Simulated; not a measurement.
## YbCuSi, space group P6_3/mmc: a charge-density difference against the sublattices, step by step

Computed with an electronic-structure code through its Python package.

Run as a notebook:

```python
import dft as az
import numpy as np

FUNCTIONAL = 'pbesol'
TOLERANCE = 1e-09
WIDTH_EV = 0.1
CUTOFF_EV = 460
KMESH = (7, 7, 4)
```

```python
vectors0 = np.array([
    [4.13, 0.0, 0.0],
    [-2.065, 3.576685, 0.0],
    [0.0, 0.0, 7.15],
])
sites = [
    ('Yb', [0.0, 0.0, 0.0]),
    ('Yb', [0.0, 0.0, 0.5]),
    ('Si', [1 / 3, 2 / 3, 0.75]),
    ('Si', [2 / 3, 1 / 3, 0.25]),
    ('Cu', [1 / 3, 2 / 3, 0.25]),
    ('Cu', [2 / 3, 1 / 3, 0.75]),
]
```

```python
def on_lattice(cell):
    crystal = az.Crystal(lattice=az.Lattice.of(cell))
    for symbol, position in sites:
        crystal = crystal.atom(symbol, position)
    return crystal
```

```python
# one cutoff and one grid for all runs, so that the fields can be subtracted
def solve(crystal):
    return (
        crystal.calculation()
        .functional(FUNCTIONAL)
        .scf(tolerance=TOLERANCE)
        .occupations(az.OccupationsMethod.COLD, width=WIDTH_EV)
        .basis(CUTOFF_EV, grid_basis='typed')
        .kpoints(*KMESH)
        .density()
        .run(threads=1)
    )
```

```python
whole = solve(on_lattice(vectors0))
difference = whole.density().channels[0].density_e_per_ang3.copy()
binding = whole.report['free_energy_ev']
for element in ['Yb', 'Si', 'Cu']:
    part = az.Crystal(lattice=az.Lattice.of(vectors0))
    for symbol, position in sites:
        if symbol == element:
            part = part.atom(symbol, position)
    alone = solve(part)
    difference -= alone.density().channels[0].density_e_per_ang3
    binding -= alone.report['free_energy_ev']
    print(f'{element} sublattice: {alone.report["n_electrons"]:g} electrons, {alone.report["n_iterations"]} iterations')
```

    Yb sublattice: 48 electrons, 51 iterations
    Si sublattice: 8 electrons, 7 iterations
    Cu sublattice: 38 electrons, 8 iterations

```python
voxel = abs(np.linalg.det(vectors0)) / difference.size
print(f'energy of the crystal less its unpolarised sublattices: {binding / len(sites):.4f} eV/atom')
print(f'net charge of the difference {difference.sum() * voxel:.5f} e, charge rearranged {0.5 * np.abs(difference).sum() * voxel:.3f} e')
print(f'extremes {difference.min():.4f} and {difference.max():.4f} e/A^3')
for (symbol, position) in sites:
    index = tuple(int(round(p * n)) % n for p, n in zip(position, difference.shape))
    print(f'  change of the pseudo-density at the grid point nearest {symbol}: {difference[index]:+.4f} e/A^3')
```

    energy of the crystal less its unpolarised sublattices: -3.0212 eV/atom
    net charge of the difference 0.00000 e, charge rearranged 1.364 e
    extremes -0.9294 and 0.0946 e/A^3
      change of the pseudo-density at the grid point nearest Yb: -0.6806 e/A^3
      change of the pseudo-density at the grid point nearest Yb: -0.6806 e/A^3
      change of the pseudo-density at the grid point nearest Si: -0.0262 e/A^3
      change of the pseudo-density at the grid point nearest Si: -0.0262 e/A^3
      change of the pseudo-density at the grid point nearest Cu: -0.9294 e/A^3
      change of the pseudo-density at the grid point nearest Cu: -0.9294 e/A^3

Semilocal functionals put the nearly full 4f shell of Yb too close to the Fermi level. The mesh is modest for a metal, so energies can be off by several to tens of meV an atom and pressures by half a GPa or more; differences at equal mesh fare better. The fields are valence quantities on the plane-wave grid; their values near the nuclei depend on the potentials. The structure is a deposited one; some such entries were measured under pressure or heat, so a shift against it needn't be the functional's error alone. Charge moved counts every rearrangement, bonding and polarisation too, and is no transfer between atoms; the bare sublattices are artificial references. Values near the nuclei depend on the potentials. It ran for 40 s on 1 thread of Arm Neoverse V2 (shared host), peak memory 0.5 GiB.
